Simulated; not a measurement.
# C₂H₇F₃O₃W: a spread of methods and bases

Aim: run C₂H₇F₃O₃W under a spread of inputs, and see what each costs and gives.

The runs use an electronic-structure code, Gaussian basis; the settings change from run to run.

## Step 1: The molecule

The geometry comes from an earlier relaxation with PBE0-D4 in a triple-zeta def2 set; it is a stationary point, not always the lowest conformer. W takes a core potential in def2 sets; no spin-orbit term is included.

SMILES `C[O][W]([OH])([F])([F])([F])[O]C`, 16 atoms, charge 0, spin multiplicity 1.

Atoms are counted from 1 here; the program's logs count them from 0.

Bond lengths: C1–O2 1.398 Å, C1–H10 1.093 Å, C1–H11 1.092 Å, C1–H12 1.092 Å, O2–W3 1.840 Å, W3–O4 1.887 Å, W3–F5 1.883 Å, W3–F6 1.880 Å, W3–F7 1.887 Å, W3–O8 1.840 Å, O4–H13 0.961 Å, O8–C9 1.400 Å, C9–H14 1.091 Å, C9–H15 1.093 Å, C9–H16 1.093 Å. Angles: O2–C1–H10 109.6°, O2–C1–H11 109.1°, O2–C1–H12 109.1°, H10–C1–H11 109.8°, H10–C1–H12 109.9°, H11–C1–H12 109.3°, C1–O2–W3 142.0°, O2–W3–O4 96.6°, O2–W3–F5 94.9°, O2–W3–F6 168.2°, O2–W3–F7 84.4°, O2–W3–O8 94.8°, O4–W3–F5 84.0°, O4–W3–F6 95.2°, O4–W3–F7 171.2°, O4–W3–O8 89.6°, F5–W3–F6 85.8°, F5–W3–F7 87.3° and more.

## Step 2: r2SCAN0/def2-TZVPP

This run has a point charge of -1.00 e beside it, D3(BJ) dispersion.

File in.yaml:

```yaml
crystal:
  periodic: [false, false, false]
  atoms:
    - {symbol: C, position_ang: [1.921827, -0.275954, -1.971440]}
    - {symbol: O, position_ang: [0.653487, -0.106677, -1.409159]}
    - {symbol: W, position_ang: [-0.215873, 0.715884, -0.011096]}
    - {symbol: O, position_ang: [-1.966978, 0.469939, -0.668980]}
    - {symbol: F, position_ang: [-0.344357, 2.390535, -0.862884]}
    - {symbol: F, position_ang: [-0.745972, 1.622583, 1.547833]}
    - {symbol: F, position_ang: [1.520427, 1.223348, 0.527246]}
    - {symbol: O, position_ang: [-0.388722, -0.818856, 0.988320]}
    - {symbol: C, position_ang: [-1.061689, -1.264940, 2.132126]}
    - {symbol: H, position_ang: [2.669342, 0.218098, -1.344748]}
    - {symbol: H, position_ang: [1.931023, 0.161146, -2.972531]}
    - {symbol: H, position_ang: [2.142034, -1.343666, -2.041703]}
    - {symbol: H, position_ang: [-2.403644, 1.156665, -1.179655]}
    - {symbol: H, position_ang: [-0.486480, -2.071908, 2.588939]}
    - {symbol: H, position_ang: [-1.177686, -0.437373, 2.836897]}
    - {symbol: H, position_ang: [-2.046728, -1.638835, 1.840825]}
basis:
  gaussian: {orbitals: def2-TZVPP, point_charges: [{charge: -1.00, position_ang: [5.297, 0.696, -0.957]}]}
hamiltonian: {xc: {name: r2SCAN0}, dispersion: d3bj}
```

Command:

```
$ dft run in.yaml --threads 4 --pin off --events-out ev --progress --plain --max-ram 41984MiB --backend cuda --devices 0, --max-vram 37GiB
```

What it wrote:

```text
Warning: the engine holds no damping parameters fitted to this dispersion correction and functional, so the run takes those fitted to r2scan0 beside the three-body term, which d3bj leaves out (hamiltonian.dispersion, under Limitations)
Functional definition: r2SCAN0
  name "r2SCAN0"
  cite "Bursch, Neugebauer, Ehlert & Grimme, J. Chem. Phys. 156, 134105 (2022) doi:10.1063/5.0086040"
  cite "Furness, Kaplan, Ning, Perdew & Sun, J. Phys. Chem. Lett. 11, 8208 (2020) doi:10.1021/acs.jpclett.0c02405"
  cite "Furness, Kaplan, Ning, Perdew & Sun, J. Phys. Chem. Lett. 11, 9248 (2020) doi:10.1021/acs.jpclett.0c03077"
  parent r2scan
  parameter a = 0.25
  parameter k0 = 0.174
  parameter k1 = 0.065
  parameter a1 = 4.9479
  exchange = (1 - a)*r2scan_x(k0 = k0, k1 = k1, a1 = a1) + a*exact_x
  correlation = r2scan_c
2094 factors; their error is unknown
mean field evaluation 1: about -18290.4986 eV, gradient 1.1e2 eV
mean field evaluation 2: about -18172.8300 eV, gradient 2.8e2 eV
mean field evaluation 4: about -18309.1777 eV, gradient 2.0e1 eV
mean field evaluation 8: about -18309.8557 eV, gradient 1.5e-1 eV
mean field evaluation 16: about -18309.9063 eV, gradient 2.0e-3 eV
mean field -18309.90626860 eV, -672.8766444710 hartree, gradient 3.8e-5 eV, S^2 0.000000; 0 other end points of the search recorded, 0 dependent functions left out
reference -18309.90628156 eV, -672.8766449470 hartree; 42, 42 occupied and 360, 360 virtual orbitals, 2094 factors
Total energy: -18310.03500092 eV, -672.8813752965 hartree
```

Run time: 4.1 s. Hardware: 1 × H100 (card shared with other runs) with 4 threads, shared host; peak host memory 0.95 GiB.

## Step 3: r2SCANh/def2-mTZVPP

Set apart from the defaults: multiplicity 3, restricted open-shell orbitals, finite nuclei, relativity set to none.

in.yaml, as its differences from that of step 2:

```diff
@@ -20,3 +20,5 @@
 basis:
-  gaussian: {orbitals: def2-TZVPP, point_charges: [{charge: -1.00, position_ang: [5.297, 0.696, -0.957]}]}
-hamiltonian: {xc: {name: r2SCAN0}, dispersion: d3bj}
+  gaussian: {orbitals: def2-mTZVPP, nuclear_model: gaussian}
+magnetization: {spin_polarized: false, initial_magnetization: 2}
+hamiltonian: {xc: {name: r2SCANh}, pseudopotentials: {relativity: none}}
+output: {forces: true}
```

Command:

```
$ dft run in.yaml --threads 4 --pin off --events-out ev --progress --plain --max-ram 41984MiB --backend cpu
```

What it wrote:

```text
Functional definition: r2SCANh
  name "r2SCANh"
  cite "Bursch, Neugebauer, Ehlert & Grimme, J. Chem. Phys. 156, 134105 (2022) doi:10.1063/5.0086040"
  cite "Furness, Kaplan, Ning, Perdew & Sun, J. Phys. Chem. Lett. 11, 8208 (2020) doi:10.1021/acs.jpclett.0c02405"
  cite "Furness, Kaplan, Ning, Perdew & Sun, J. Phys. Chem. Lett. 11, 9248 (2020) doi:10.1021/acs.jpclett.0c03077"
  parent r2scan
  parameter a = 0.1
  parameter k0 = 0.174
  parameter k1 = 0.065
  parameter a1 = 4.9479
  exchange = (1 - a)*r2scan_x(k0 = k0, k1 = k1, a1 = a1) + a*exact_x
  correlation = r2scan_c
2025 factors; their error is unknown
mean field evaluation 1: about -18290.4964 eV, gradient 9.8e1 eV
mean field evaluation 2: about -18198.0586 eV, gradient 2.3e2 eV
mean field evaluation 4: about -18301.6400 eV, gradient 4.2e1 eV
mean field evaluation 8: about -18305.4718 eV, gradient 1.3e1 eV
mean field evaluation 16: about -18305.6060 eV, gradient 9.0e0 eV
mean field evaluation 32: about -18305.9631 eV, gradient 3.7e-4 eV
mean field evaluation 64: about -18305.9516 eV, gradient 1.3e0 eV
mean field evaluation 96: about -18305.8931 eV, gradient 8.8e-2 eV
mean field evaluation 128: about -18305.8860 eV, gradient 1.4e-1 eV
mean field evaluation 160: about -18269.0416 eV, gradient 9.1e1 eV
mean field evaluation 192: about -18305.4524 eV, gradient 4.3e0 eV
mean field -18305.96313803 eV, -672.7317370951 hartree, gradient 1.6e-6 eV, S^2 2.000000; 12 other end points of the search recorded, 0 dependent functions left out
the calculation of the forces begins
reference -18305.96315117 eV, -672.7317375781 hartree; 43, 41 occupied and 210, 212 virtual orbitals, 2025 factors
Total energy: -18305.96315117 eV, -672.7317375781 hartree
Atom 0 at     1.921827    -0.275954    -1.971440 Å, force    -0.213605     0.403342     0.853325 eV/Å
Atom 1 at     0.653487    -0.106677    -1.409159 Å, force     3.074839    -2.918693    -4.343962 eV/Å
Atom 2 at    -0.215873     0.715884    -0.011096 Å, force    -1.773617     5.160221     2.127285 eV/Å
Atom 3 at    -1.966978     0.469939    -0.668980 Å, force    -0.831378    -0.363963    -0.375475 eV/Å
Atom 4 at    -0.344357     2.390535    -0.862884 Å, force    -0.015367     1.277715    -1.314425 eV/Å
Atom 5 at    -0.745972     1.622583     1.547833 Å, force    -0.554882     0.459446     1.505628 eV/Å
Atom 6 at     1.520427     1.223348     0.527246 Å, force     0.808658    -0.191982     0.032500 eV/Å
Atom 7 at    -0.388722    -0.818856     0.988320 Å, force    -0.460304    -3.540158     2.275486 eV/Å
Atom 8 at    -1.061689    -1.264940     2.132126 Å, force     0.002725    -0.541339    -0.593087 eV/Å
Atom 9 at     2.669342     0.218098    -1.344748 Å, force    -0.041103     0.029562    -0.041499 eV/Å
Atom 10 at     1.931023     0.161146    -2.972531 Å, force    -0.122956    -0.056736    -0.215401 eV/Å
Atom 11 at     2.142034    -1.343666    -2.041703 Å, force    -0.093262    -0.147162    -0.201401 eV/Å
Atom 12 at    -2.403644     1.156665    -1.179655 Å, force     0.032097     0.042415     0.054934 eV/Å
Atom 13 at    -0.486480    -2.071908     2.588939 Å, force     0.115756     0.089945     0.152147 eV/Å
Atom 14 at    -1.177686    -0.437373     2.836897 Å, force     0.108886     0.179993     0.048118 eV/Å
Atom 15 at    -2.046728    -1.638835     1.840825 Å, force    -0.036488     0.117396     0.035828 eV/Å
Dipole moment:     0.135077    -1.118421    -0.323416 e Å
```

It took 4.5 min on 4 threads, shared host; peak memory 2.1 GiB.

Largest force 6.070 eV/Å, dipole 5.63 D.

## Step 4: SVWN5/def2-mTZVP

Set apart from the defaults: multiplicity 3, atoms shaken by 0.03 Å.

File in.yaml:

```yaml
crystal:
  periodic: [false, false, false]
  atoms:
    - {symbol: C, position_ang: [1.971985, -0.289284, -1.974540]}
    - {symbol: O, position_ang: [0.701192, -0.072282, -1.387493]}
    - {symbol: W, position_ang: [-0.202328, 0.711722, -0.065325]}
    - {symbol: O, position_ang: [-2.003826, 0.457685, -0.722456]}
    - {symbol: F, position_ang: [-0.352720, 2.369500, -0.839688]}
    - {symbol: F, position_ang: [-0.720195, 1.600870, 1.525733]}
    - {symbol: F, position_ang: [1.535514, 1.246341, 0.509318]}
    - {symbol: O, position_ang: [-0.436198, -0.809312, 1.012207]}
    - {symbol: C, position_ang: [-1.095129, -1.247111, 2.138024]}
    - {symbol: H, position_ang: [2.710804, 0.237038, -1.366266]}
    - {symbol: H, position_ang: [1.979754, 0.107461, -2.985329]}
    - {symbol: H, position_ang: [2.123545, -1.369692, -2.052372]}
    - {symbol: H, position_ang: [-2.372320, 1.148864, -1.181421]}
    - {symbol: H, position_ang: [-0.529203, -2.088241, 2.598252]}
    - {symbol: H, position_ang: [-1.152084, -0.411269, 2.833926]}
    - {symbol: H, position_ang: [-2.056451, -1.684049, 1.846135]}
basis:
  gaussian: {orbitals: def2-mTZVP}
magnetization: {spin_polarized: true, initial_magnetization: 2}
hamiltonian: {xc: {name: SVWN5}}
```

Launched as before.

What it wrote:

```text
Functional definition: SVWN5
  name "SVWN5"
  cite "Dirac, Proc. Camb. Phil. Soc. 26, 376 (1930) doi:10.1017/S0305004100016108"
  cite "Slater, Phys. Rev. 81, 385 (1951) doi:10.1103/PhysRev.81.385"
  cite "Vosko, Wilk & Nusair, Can. J. Phys. 58, 1200 (1980) doi:10.1139/p80-159"
  exchange = slater_x
  correlation = vwn5_c
1903 factors; their error is unknown
mean field evaluation 1: about -18173.0789 eV, gradient 8.1e1 eV
mean field evaluation 2: about -17971.3920 eV, gradient 2.2e2 eV
mean field evaluation 4: about -18185.6450 eV, gradient 5.1e1 eV
mean field evaluation 8: about -18194.5907 eV, gradient 1.8e1 eV
mean field evaluation 16: about -18196.0077 eV, gradient 6.9e0 eV
mean field evaluation 32: about -18196.2174 eV, gradient 1.8e-4 eV
mean field evaluation 64: about -18196.2096 eV, gradient 2.7e-1 eV
mean field evaluation 96: about -18195.4074 eV, gradient 4.8e0 eV
mean field evaluation 128: about -18196.1835 eV, gradient 8.0e-3 eV
mean field -18196.21743304 eV, -668.6986568252 hartree, gradient 2.3e-6 eV, S^2 2.002339; 10 other end points of the search recorded, 0 dependent functions left out
reference -18196.21748475 eV, -668.6986587253 hartree; 43, 41 occupied and 181, 183 virtual orbitals, 1903 factors
Total energy: -18196.21748475 eV, -668.6986587253 hartree
```

It took 55 s on 4 threads, shared host; peak memory 0.99 GiB.

⟨S²⟩ 2.002.

## Step 5: B97M-V/def2-mTZVPP

This run has the search for lower states set to light.

File in.yaml:

```yaml
crystal:
  periodic: [false, false, false]
  atoms:
    - {symbol: C, position_ang: [1.921827, -0.275954, -1.971440]}
    - {symbol: O, position_ang: [0.653487, -0.106677, -1.409159]}
    - {symbol: W, position_ang: [-0.215873, 0.715884, -0.011096]}
    - {symbol: O, position_ang: [-1.966978, 0.469939, -0.668980]}
    - {symbol: F, position_ang: [-0.344357, 2.390535, -0.862884]}
    - {symbol: F, position_ang: [-0.745972, 1.622583, 1.547833]}
    - {symbol: F, position_ang: [1.520427, 1.223348, 0.527246]}
    - {symbol: O, position_ang: [-0.388722, -0.818856, 0.988320]}
    - {symbol: C, position_ang: [-1.061689, -1.264940, 2.132126]}
    - {symbol: H, position_ang: [2.669342, 0.218098, -1.344748]}
    - {symbol: H, position_ang: [1.931023, 0.161146, -2.972531]}
    - {symbol: H, position_ang: [2.142034, -1.343666, -2.041703]}
    - {symbol: H, position_ang: [-2.403644, 1.156665, -1.179655]}
    - {symbol: H, position_ang: [-0.486480, -2.071908, 2.588939]}
    - {symbol: H, position_ang: [-1.177686, -0.437373, 2.836897]}
    - {symbol: H, position_ang: [-2.046728, -1.638835, 1.840825]}
basis:
  gaussian: {orbitals: def2-mTZVPP}
hamiltonian: {xc: {name: B97M-V}}
scf: {lower_state_search: light}
output: {forces: true}
```

Same command.

What it wrote:

```text
Functional definition: B97M-V
  name "B97M-V"
  cite "Mardirossian & Head-Gordon, J. Chem. Phys. 142, 074111 (2015) doi:10.1063/1.4907719"
  cite "Becke, J. Chem. Phys. 107, 8554 (1997) doi:10.1063/1.475007"
  cite "Vydrov & Van Voorhis, J. Chem. Phys. 133, 244103 (2010) doi:10.1063/1.3521275"
  # Of w^i u^j: cxij and so on, Table III.
  parameter cx00 = 1.000
  parameter cx01 = 1.308
  parameter cx02 = 1.901
  parameter cx10 = 0.416
  parameter cx11 = 3.070
  parameter css00 = 1.000
  parameter css02 = -1.855
  parameter css10 = -5.668
  parameter css32 = -20.497
  parameter css42 = -20.364
  parameter cos00 = 1.000
  parameter cos01 = 1.573
  parameter cos03 = -6.298
  parameter cos10 = 2.535
  parameter cos32 = -6.427
  parameter b = 6.0
  parameter c = 0.01
  gx(w, u) = cx00 + cx01*u + cx02*u^2 + (cx10 + cx11*u)*w
  gss(w, u) = css00 + css02*u^2 + css10*w + (css32*w^3 + css42*w^4)*u^2
  gos(w, u) = cos00 + cos01*u + cos03*u^3 + cos10*w + cos32*w^3*u^2
  exchange = spin_sum(e_x_unif_s*gx(b97_w, b97_u_x))
  correlation = spin_sum(e_c_pw_mod_same_spin*gss(b97_w, b97_u_same))
      + integral(e_c_pw_mod_opposite_spin*gos(b97_w_opposite, b97_u_opposite)) + vv10(b, c)
2025 factors; their error is unknown
mean field evaluation 1: about -18289.4418 eV, gradient 1.2e2 eV
mean field evaluation 2: about -18065.8170 eV, gradient 3.5e2 eV
mean field evaluation 4: about -18310.4036 eV, gradient 4.5e1 eV
mean field evaluation 8: about -18313.9985 eV, gradient 5.2e-1 eV
mean field evaluation 16: about -18313.9796 eV, gradient 4.6e-3 eV
mean field -18313.97957017 eV, -673.0263355426 hartree, gradient 3.5e-5 eV, S^2 0.000000; 0 other end points of the search recorded, 0 dependent functions left out
the calculation of the forces begins
reference -18313.97963595 eV, -673.0263379600 hartree; 42, 42 occupied and 211, 211 virtual orbitals, 2025 factors
Total energy: -18313.97963595 eV, -673.0263379600 hartree
Atom 0 at     1.921827    -0.275954    -1.971440 Å, force     0.232290    -0.014059    -0.075058 eV/Å
Atom 1 at     0.653487    -0.106677    -1.409159 Å, force     0.276273    -0.356782    -0.569352 eV/Å
Atom 2 at    -0.215873     0.715884    -0.011096 Å, force     0.080331     0.208972     0.036951 eV/Å
Atom 3 at    -1.966978     0.469939    -0.668980 Å, force    -0.699326    -0.053949    -0.269533 eV/Å
Atom 4 at    -0.344357     2.390535    -0.862884 Å, force    -0.051103     0.452113    -0.210534 eV/Å
Atom 5 at    -0.745972     1.622583     1.547833 Å, force    -0.126707     0.238109     0.453828 eV/Å
Atom 6 at     1.520427     1.223348     0.527246 Å, force     0.481152     0.161274     0.118135 eV/Å
Atom 7 at    -0.388722    -0.818856     0.988320 Å, force    -0.026382    -0.646935     0.335153 eV/Å
Atom 8 at    -1.061689    -1.264940     2.132126 Å, force    -0.137068    -0.053892     0.201101 eV/Å
Atom 9 at     2.669342     0.218098    -1.344748 Å, force    -0.113932    -0.069601    -0.086085 eV/Å
Atom 10 at     1.931023     0.161146    -2.972531 Å, force     0.004301    -0.072358     0.156082 eV/Å
Atom 11 at     2.142034    -1.343666    -2.041703 Å, force    -0.028678     0.170159     0.004975 eV/Å
Atom 12 at    -2.403644     1.156665    -1.179655 Å, force     0.035427    -0.026143     0.026085 eV/Å
Atom 13 at    -0.486480    -2.071908     2.588939 Å, force    -0.094958     0.123763    -0.070146 eV/Å
Atom 14 at    -1.177686    -0.437373     2.836897 Å, force     0.017759    -0.113422    -0.106944 eV/Å
Atom 15 at    -2.046728    -1.638835     1.840825 Å, force     0.150622     0.052753     0.055343 eV/Å
Dipole moment:    -0.065122    -0.701494    -0.229734 e Å
```

Wall time 22 s (4 threads, shared host).

Largest force 0.751 eV/Å, dipole 3.56 D.

## Step 6: PBE0-DH/def2-TZVP

This run has unrestricted orbitals, a grid of angular degree 47.

in.yaml, as its differences from that of step 5:

```diff
@@ -20,5 +20,5 @@
 basis:
-  gaussian: {orbitals: def2-mTZVPP}
-hamiltonian: {xc: {name: B97M-V}}
-scf: {lower_state_search: light}
+  gaussian: {orbitals: def2-TZVP, final_grid: {core_spheres: 20, valence_spheres: 16, degree: 47}}
+magnetization: {spin_polarized: true, initial_magnetization: 0}
+hamiltonian: {xc: {name: PBE0-DH}}
 output: {forces: true}
```

Launched as before.

What it wrote:

```text
Functional definition: PBE0-DH
  name "PBE0-DH"
  cite "Brémond & Adamo, J. Chem. Phys. 135, 024106 (2011) doi:10.1063/1.3604569"
  cite "Perdew, Burke & Ernzerhof, Phys. Rev. Lett. 77, 3865 (1996) doi:10.1103/PhysRevLett.77.3865"
  parameter a = 1/2
  parameter c = 1/8
  exchange = (1 - a)*pbe_x + a*exact_x
  correlation = (1 - c)*pbe_c + c*(mp2_os + mp2_ss)
2344 factors; integrals over basis functions are off by at most 1.3e-3 eV
mean field evaluation 1: about -18274.5991 eV, gradient 7.0e1 eV
mean field evaluation 2: about -18274.8422 eV, gradient 7.0e1 eV
mean field evaluation 4: about -18289.9475 eV, gradient 1.8e1 eV
mean field evaluation 8: about -18291.0685 eV, gradient 3.9e-1 eV
mean field evaluation 16: about -18291.1046 eV, gradient 8.6e-4 eV
mean field -18291.10461151 eV, -672.1856963172 hartree, gradient 6.4e-6 eV, S^2 0.000000; 1 other end points of the search recorded, 0 dependent functions left out
8 core orbitals not correlated: weight in the atoms' cores, before any rotation towards them, 1.000 or more for the frozen orbitals, at most 0.000 for the correlated occupied ones
reference -18291.10463752 eV, -672.1856972728 hartree; 34, 34 occupied and 288, 288 virtual orbitals, 2344 factors
second order -75.68808030 eV of doubles, -0.00000000 eV of singles
the calculation of the forces begins
mean field evaluation 32: about -18290.7414 eV, gradient 9.2e-1 eV
Total energy: -18300.56564756 eV, -672.5333829788 hartree
Atom 0 at     1.921827    -0.275954    -1.971440 Å, force     0.082031    -0.008739    -0.035538 eV/Å
Atom 1 at     0.653487    -0.106677    -1.409159 Å, force    -0.066737     0.128584     0.195945 eV/Å
Atom 2 at    -0.215873     0.715884    -0.011096 Å, force     0.025390    -0.045723     0.000631 eV/Å
Atom 3 at    -1.966978     0.469939    -0.668980 Å, force     0.138789     0.152170     0.000557 eV/Å
Atom 4 at    -0.344357     2.390535    -0.862884 Å, force     0.012024    -0.211793     0.107847 eV/Å
Atom 5 at    -0.745972     1.622583     1.547833 Å, force     0.064961    -0.119679    -0.203184 eV/Å
Atom 6 at     1.520427     1.223348     0.527246 Å, force    -0.220152    -0.066028    -0.069710 eV/Å
Atom 7 at    -0.388722    -0.818856     0.988320 Å, force    -0.012697     0.222253    -0.090306 eV/Å
Atom 8 at    -1.061689    -1.264940     2.132126 Å, force    -0.045919    -0.016648     0.062268 eV/Å
Atom 9 at     2.669342     0.218098    -1.344748 Å, force    -0.103425    -0.055734    -0.066656 eV/Å
Atom 10 at     1.931023     0.161146    -2.972531 Å, force    -0.016537    -0.048491     0.127154 eV/Å
Atom 11 at     2.142034    -1.343666    -2.041703 Å, force    -0.042308     0.129868     0.015930 eV/Å
Atom 12 at    -2.403644     1.156665    -1.179655 Å, force     0.094962    -0.118523     0.095297 eV/Å
Atom 13 at    -0.486480    -2.071908     2.588939 Å, force    -0.057182     0.100418    -0.065527 eV/Å
Atom 14 at    -1.177686    -0.437373     2.836897 Å, force     0.023917    -0.091183    -0.094312 eV/Å
Atom 15 at    -2.046728    -1.638835     1.840825 Å, force     0.122884     0.049248     0.019603 eV/Å
Dipole moment:    -0.074875    -0.725436    -0.248438 e Å
```

Run time: 2.9 min. Hardware: 4 threads, shared host; peak memory 2.3 GiB.

Largest force 0.245 eV/Å, dipole 3.70 D, ⟨S²⟩ 0.000.

(Part 1 of 2 ends here.)

Hardware for the timed runs behind this: 4 threads (processor not recorded), plus one NVIDIA H100 GPU for one of the runs. Some GPUs were shared, and the program was a development build.
